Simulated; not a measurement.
# AlBH₇NSi: one molecule under many settings

Aim: run AlBH₇NSi under a spread of inputs, and see what each costs and gives.

Method: the settings change from run to run; program: unnamed code, Gaussian basis.

## Step 1: The molecule

An earlier PBE0-D4 in a triple-zeta def2 set relaxation fixed the geometry.

11 atoms, charge 0, spin multiplicity 1.

Atoms are counted from 1 here; the program's logs count them from 0.

Bond lengths: B1–Si2 1.859 Å, B1–Al3 2.222 Å, B1–H5 1.195 Å, B1–H6 1.220 Å, Si2–Al3 2.704 Å, Si2–H7 1.487 Å, Si2–H8 1.484 Å, Al3–N4 1.766 Å, Al3–H9 1.582 Å, N4–H10 1.007 Å, N4–H11 1.008 Å. Angles: Si2–B1–Al3 82.5°, Si2–B1–H5 121.0°, Si2–B1–H6 119.6°, Al3–B1–H5 106.7°, Al3–B1–H6 73.4°, H5–B1–H6 118.8°, B1–Si2–Al3 54.6°, B1–Si2–H7 125.1°, B1–Si2–H8 123.9°, Al3–Si2–H7 94.9°, Al3–Si2–H8 118.9°, H7–Si2–H8 110.5°, B1–Al3–Si2 43.0°, B1–Al3–N4 113.7°, B1–Al3–H9 123.4°, Si2–Al3–N4 127.4°, Si2–Al3–H9 109.5°, N4–Al3–H9 118.8° and more.

As a file:

```mol
AlBH7NSi
  3D, bonds by distance, orders not assigned

 11 11  0  0  0  0  0  0  0  0999 V2000
   -0.8114    1.2384   -0.0848 B   0  0
    0.9015    1.6325   -0.6901 Si  0  0
    0.1958   -0.5873    0.6824 Al  0  0
   -0.4647   -2.0884    0.0284 N   0  0
   -1.6611    0.8701   -0.8403 H   0  0
   -1.0325    1.1955    1.1143 H   0  0
    2.0637    1.9547    0.1796 H   0  0
    1.3324    1.4956   -2.1035 H   0  0
    0.9864   -0.6344    2.0524 H   0  0
   -0.9945   -2.1584   -0.8251 H   0  0
   -0.4502   -2.9751    0.5070 H   0  0
  1  2  8  0
  1  3  8  0
  1  5  8  0
  1  6  8  0
  2  3  8  0
  2  7  8  0
  2  8  8  0
  3  4  8  0
  3  9  8  0
  4 10  8  0
  4 11  8  0
M  END
```

## Step 2: r2SCAN50/def2-mTZVP

Set apart from the defaults: D4 dispersion.

Input file in.yaml:

```yaml
crystal:
  periodic: [false, false, false]
  atoms:
    - {symbol: B, position_ang: [-0.811368, 1.238369, -0.084766]}
    - {symbol: Si, position_ang: [0.901497, 1.632522, -0.690144]}
    - {symbol: Al, position_ang: [0.195795, -0.587252, 0.682424]}
    - {symbol: N, position_ang: [-0.464706, -2.088449, 0.028447]}
    - {symbol: H, position_ang: [-1.661085, 0.870100, -0.840280]}
    - {symbol: H, position_ang: [-1.032458, 1.195469, 1.114288]}
    - {symbol: H, position_ang: [2.063660, 1.954731, 0.179646]}
    - {symbol: H, position_ang: [1.332415, 1.495576, -2.103521]}
    - {symbol: H, position_ang: [0.986372, -0.634438, 2.052449]}
    - {symbol: H, position_ang: [-0.994510, -2.158400, -0.825127]}
    - {symbol: H, position_ang: [-0.450213, -2.975129, 0.506984]}
basis:
  gaussian: {orbitals: def2-mTZVP}
hamiltonian: {xc: {name: r2SCAN50}, dispersion: d4}
```

Command:

```bash
dft run in.yaml --threads 2 --pin off --events-out ev --progress --plain --max-ram 4352MiB
```

Output:

```text
Functional definition: r2SCAN50
  name "r2SCAN50"
  cite "Bursch, Neugebauer, Ehlert & Grimme, J. Chem. Phys. 156, 134105 (2022) doi:10.1063/5.0086040"
  cite "Furness, Kaplan, Ning, Perdew & Sun, J. Phys. Chem. Lett. 11, 8208 (2020) doi:10.1021/acs.jpclett.0c02405"
  cite "Furness, Kaplan, Ning, Perdew & Sun, J. Phys. Chem. Lett. 11, 9248 (2020) doi:10.1021/acs.jpclett.0c03077"
  parent r2scan
  parameter a = 0.5
  parameter k0 = 0.174
  parameter k1 = 0.065
  parameter a1 = 4.9479
  exchange = (1 - a)*r2scan_x(k0 = k0, k1 = k1, a1 = a1) + a*exact_x
  correlation = r2scan_c
1188 factors; their error is unknown
mean field evaluation 1: about -16744.5154 eV, gradient 5.6e1 eV
mean field evaluation 2: about -16742.3785 eV, gradient 6.1e1 eV
mean field evaluation 4: about -16751.4039 eV, gradient 2.5e0 eV
mean field evaluation 8: about -16751.4262 eV, gradient 3.5e-2 eV
mean field evaluation 16: about -16751.6750 eV, gradient 2.5e-5 eV
mean field -16751.67498036 eV, -615.6127008352 hartree, gradient 2.6e-5 eV, S^2 0.000000; 0 other end points of the search recorded, 0 dependent functions left out
reference -16751.67498972 eV, -615.6127011792 hartree; 23, 23 occupied and 80, 80 virtual orbitals, 1188 factors
Total energy: -16751.74869589 eV, -615.6154098308 hartree
```

Wall time 3.5 s (2 threads of Arm Neoverse V1, shared host).

## Step 3: PBE0-DH/def2-mTZVP

Set apart from the defaults: unrestricted orbitals, finite nuclei.

Edit in.yaml of step 2 so:

```diff
@@ -15,3 +15,5 @@
 basis:
-  gaussian: {orbitals: def2-mTZVP}
-hamiltonian: {xc: {name: r2SCAN50}, dispersion: d4}
+  gaussian: {orbitals: def2-mTZVP, nuclear_model: gaussian}
+magnetization: {spin_polarized: true, initial_magnetization: 0}
+hamiltonian: {xc: {name: PBE0-DH}}
+output: {forces: true}
```

Launched as before.

Output (excerpt; [...] marks lines left out):

```text
Functional definition: PBE0-DH
  name "PBE0-DH"
  cite "Brémond & Adamo, J. Chem. Phys. 135, 024106 (2011) doi:10.1063/1.3604569"
  cite "Perdew, Burke & Ernzerhof, Phys. Rev. Lett. 77, 3865 (1996) doi:10.1103/PhysRevLett.77.3865"
[...]
958 factors; integrals over basis functions are off by at most 1.0e-3 eV
[...]
mean field -16742.66864442 eV, -615.2817240941 hartree, gradient 5.1e-6 eV, S^2 0.000000; 2 other end points of the search recorded, 0 dependent functions left out
12 core orbitals not correlated: weight in the atoms' cores, before any rotation towards them, 1.000 or more for the frozen orbitals, at most 0.000 for the correlated occupied ones
reference -16742.66867048 eV, -615.2817250517 hartree; 11, 11 occupied and 80, 80 virtual orbitals, 958 factors
second order -14.01656626 eV of doubles, -0.00000000 eV of singles
[...]
Atom 1 at     0.901497     1.632522    -0.690144 Å, force     0.021180    -0.043166     0.028764 eV/Å
Atom 2 at     0.195795    -0.587252     0.682424 Å, force     0.081820    -0.002161    -0.053852 eV/Å
Atom 3 at    -0.464706    -2.088449     0.028447 Å, force    -0.021405    -0.019910     0.000513 eV/Å
Atom 4 at    -1.661085     0.870100    -0.840280 Å, force     0.078136     0.058325     0.071955 eV/Å
Atom 5 at    -1.032458     1.195469     1.114288 Å, force    -0.010399     0.046065    -0.137510 eV/Å
Atom 6 at     2.063660     1.954731     0.179646 Å, force    -0.071762    -0.002065    -0.060863 eV/Å
Atom 7 at     1.332415     1.495576    -2.103521 Å, force    -0.022582    -0.006737     0.083996 eV/Å
Atom 8 at     0.986372    -0.634438     2.052449 Å, force    -0.030741     0.009277    -0.017937 eV/Å
Atom 9 at    -0.994510    -2.158400    -0.825127 Å, force     0.018566    -0.014500     0.038780 eV/Å
Atom 10 at    -0.450213    -2.975129     0.506984 Å, force    -0.006326     0.026610    -0.029794 eV/Å
Dipole moment:     0.067379    -0.202558    -0.163600 e Å
```

Wall time 13 s (2 threads of Arm Neoverse V1, shared host).

Largest force 0.145 eV/Å, dipole 1.29 D, ⟨S²⟩ 0.000.

## Step 4: r2SCAN/aug-cc-pVDZ

Edit in.yaml of step 3 so:

```diff
@@ -15,5 +15,3 @@
 basis:
-  gaussian: {orbitals: def2-mTZVP, nuclear_model: gaussian}
-magnetization: {spin_polarized: true, initial_magnetization: 0}
-hamiltonian: {xc: {name: PBE0-DH}}
-output: {forces: true}
+  gaussian: {orbitals: aug-cc-pVDZ}
+hamiltonian: {xc: {name: r2SCAN}}
```

The command is unchanged.

Output:

```text
Functional definition: r2SCAN
  name "r2SCAN"
  cite "Furness, Kaplan, Ning, Perdew & Sun, J. Phys. Chem. Lett. 11, 8208 (2020) doi:10.1021/acs.jpclett.0c02405"
  cite "Furness, Kaplan, Ning, Perdew & Sun, J. Phys. Chem. Lett. 11, 9248 (2020) doi:10.1021/acs.jpclett.0c03077"
  parent r2scan
  parameter k0 = 0.174
  parameter k1 = 0.065
  parameter a1 = 4.9479
  exchange = r2scan_x(k0 = k0, k1 = k1, a1 = a1)
  correlation = r2scan_c
1540 factors; their error is unknown
mean field evaluation 1: about -16735.6708 eV, gradient 8.1e1 eV
mean field evaluation 2: about -16677.5958 eV, gradient 1.4e2 eV
mean field evaluation 4: about -16751.3312 eV, gradient 1.6e1 eV
mean field evaluation 8: about -16752.1644 eV, gradient 1.0e-1 eV
mean field evaluation 16: about -16752.0926 eV, gradient 6.1e-4 eV
mean field -16752.09256345 eV, -615.6280467306 hartree, gradient 1.6e-5 eV, S^2 0.000000; 0 other end points of the search recorded, 0 dependent functions left out
reference -16752.09259632 eV, -615.6280479386 hartree; 23, 23 occupied and 140, 140 virtual orbitals, 1540 factors
Total energy: -16752.09259632 eV, -615.6280479386 hartree
```

Wall time 7.5 s (2 threads of Arm Neoverse V1, shared host).

## Step 5: wB97X-V/aug-pcseg-2

Set apart from the defaults: atoms shaken by 0.15 Å, a point charge of 0.50 e beside it.

Input file in.yaml:

```yaml
crystal:
  periodic: [false, false, false]
  atoms:
    - {symbol: B, position_ang: [-0.822556, 1.339677, -0.027398]}
    - {symbol: Si, position_ang: [0.965553, 1.634817, -0.722686]}
    - {symbol: Al, position_ang: [0.202075, -0.437104, 0.591100]}
    - {symbol: N, position_ang: [-0.618925, -2.076632, 0.094303]}
    - {symbol: H, position_ang: [-1.615306, 0.898164, -0.821143]}
    - {symbol: H, position_ang: [-1.146475, 1.042064, 1.091130]}
    - {symbol: H, position_ang: [1.807122, 1.917868, 0.316114]}
    - {symbol: H, position_ang: [1.428784, 1.400176, -2.188431]}
    - {symbol: H, position_ang: [0.705644, -0.547069, 1.707149]}
    - {symbol: H, position_ang: [-0.981879, -2.156175, -0.802771]}
    - {symbol: H, position_ang: [-0.471588, -2.839714, 0.307456]}
basis:
  gaussian: {orbitals: aug-pcseg-2, point_charges: [{charge: 0.50, position_ang: [4.649, 0.216, -0.685]}]}
hamiltonian: {xc: {name: wB97X-V}}
output: {forces: true}
```

The command is unchanged.

Output (excerpt; [...] marks lines left out):

```text
Functional definition: wB97X-V
  name "wB97X-V"
  cite "Mardirossian & Head-Gordon, Phys. Chem. Chem. Phys. 16, 9904 (2014) doi:10.1039/C3CP54374A"
  cite "Becke, J. Chem. Phys. 107, 8554 (1997) doi:10.1063/1.475007"
  cite "Vydrov & Van Voorhis, J. Chem. Phys. 133, 244103 (2010) doi:10.1063/1.3521275"
[...]
      + integral(e_c_pw_opposite_spin*poly(b97_u_opposite, cos0, cos1)) + vv10(b, c)
1469 factors; their error is unknown
690 factors; integrals over basis functions are off by at most 2.3e-5 eV
[...]
mean field -16749.50490439 eV, -615.5329520140 hartree, gradient 3.3e-5 eV, S^2 0.000000; 0 other end points of the search recorded, 0 dependent functions left out
[...]
reference -16749.50490106 eV, -615.5329518919 hartree; 23, 23 occupied and 330, 330 virtual orbitals, 1469 factors
Total energy: -16749.50490106 eV, -615.5329518919 hartree
[...]
Atom 1 at     0.965553     1.634817    -0.722686 Å, force    -3.335560    -0.802160    -1.779003 eV/Å
Atom 2 at     0.202075    -0.437104     0.591100 Å, force    -5.103608    -2.367493    -8.512998 eV/Å
Atom 3 at    -0.618925    -2.076632     0.094303 Å, force    -1.770989    18.986370    -3.966584 eV/Å
Atom 4 at    -1.615306     0.898164    -0.821143 Å, force    -0.018911     0.336445     0.020261 eV/Å
Atom 5 at    -1.146475     1.042064     1.091130 Å, force     0.307442     0.251762     0.478639 eV/Å
Atom 6 at     1.807122     1.917868     0.316114 Å, force     2.498958     0.660456     1.555540 eV/Å
Atom 7 at     1.428784     1.400176    -2.188431 Å, force    -0.214598     0.360071     1.250906 eV/Å
Atom 8 at     0.705644    -0.547069     1.707149 Å, force     4.525982    -0.630451     9.163607 eV/Å
Atom 9 at    -0.981879    -2.156175    -0.802771 Å, force    -1.036151     0.366856    -1.988424 eV/Å
Atom 10 at    -0.471588    -2.839714     0.307456 Å, force     3.691670   -17.249363     5.959710 eV/Å
Dipole moment:     0.039747     0.148448    -0.213969 e Å
```

It took 41 s on 2 threads of Arm Neoverse V1, shared host; peak memory 1.4 GiB.

Largest force 19.477 eV/Å, dipole 1.27 D.

## Step 6: PBEsol/cc-pVTZ-DK

This run has relativity set to scalar.

Input file in.yaml:

```yaml
crystal:
  periodic: [false, false, false]
  atoms:
    - {symbol: B, position_ang: [-0.811368, 1.238369, -0.084766]}
    - {symbol: Si, position_ang: [0.901497, 1.632522, -0.690144]}
    - {symbol: Al, position_ang: [0.195795, -0.587252, 0.682424]}
    - {symbol: N, position_ang: [-0.464706, -2.088449, 0.028447]}
    - {symbol: H, position_ang: [-1.661085, 0.870100, -0.840280]}
    - {symbol: H, position_ang: [-1.032458, 1.195469, 1.114288]}
    - {symbol: H, position_ang: [2.063660, 1.954731, 0.179646]}
    - {symbol: H, position_ang: [1.332415, 1.495576, -2.103521]}
    - {symbol: H, position_ang: [0.986372, -0.634438, 2.052449]}
    - {symbol: H, position_ang: [-0.994510, -2.158400, -0.825127]}
    - {symbol: H, position_ang: [-0.450213, -2.975129, 0.506984]}
basis:
  gaussian: {orbitals: cc-pVTZ-DK}
hamiltonian: {xc: {name: PBEsol}, pseudopotentials: {relativity: scalar}}
```

Same command.

Output:

```text
Functional definition: PBEsol
  name "PBEsol"
  cite "Perdew et al., Phys. Rev. Lett. 100, 136406 (2008) doi:10.1103/PhysRevLett.100.136406"
  cite "Perdew, Burke & Ernzerhof, Phys. Rev. Lett. 77, 3865 (1996) doi:10.1103/PhysRevLett.77.3865"
  parent pbesol
  exchange = pbesol_x
  correlation = pbesol_c
1350 factors; their error is unknown
mean field evaluation 1: about -16719.5640 eV, gradient 8.6e1 eV
mean field evaluation 2: about -16645.4634 eV, gradient 1.6e2 eV
mean field evaluation 4: about -16735.3261 eV, gradient 2.0e1 eV
mean field evaluation 8: about -16736.5990 eV, gradient 2.0e-1 eV
mean field evaluation 16: about -16736.5595 eV, gradient 3.1e-4 eV
mean field -16736.55949603 eV, -615.0572170316 hartree, gradient 1.4e-5 eV, S^2 0.000000; 0 other end points of the search recorded, 0 dependent functions left out
reference -16736.55954635 eV, -615.0572188809 hartree; 23, 23 occupied and 203, 203 virtual orbitals, 1350 factors
Total energy: -16736.55954635 eV, -615.0572188809 hartree
Relativity: scalar
```

Wall time 3.4 s (2 threads of Arm Neoverse V1, shared host).

(Continued in part 2 of 2.)
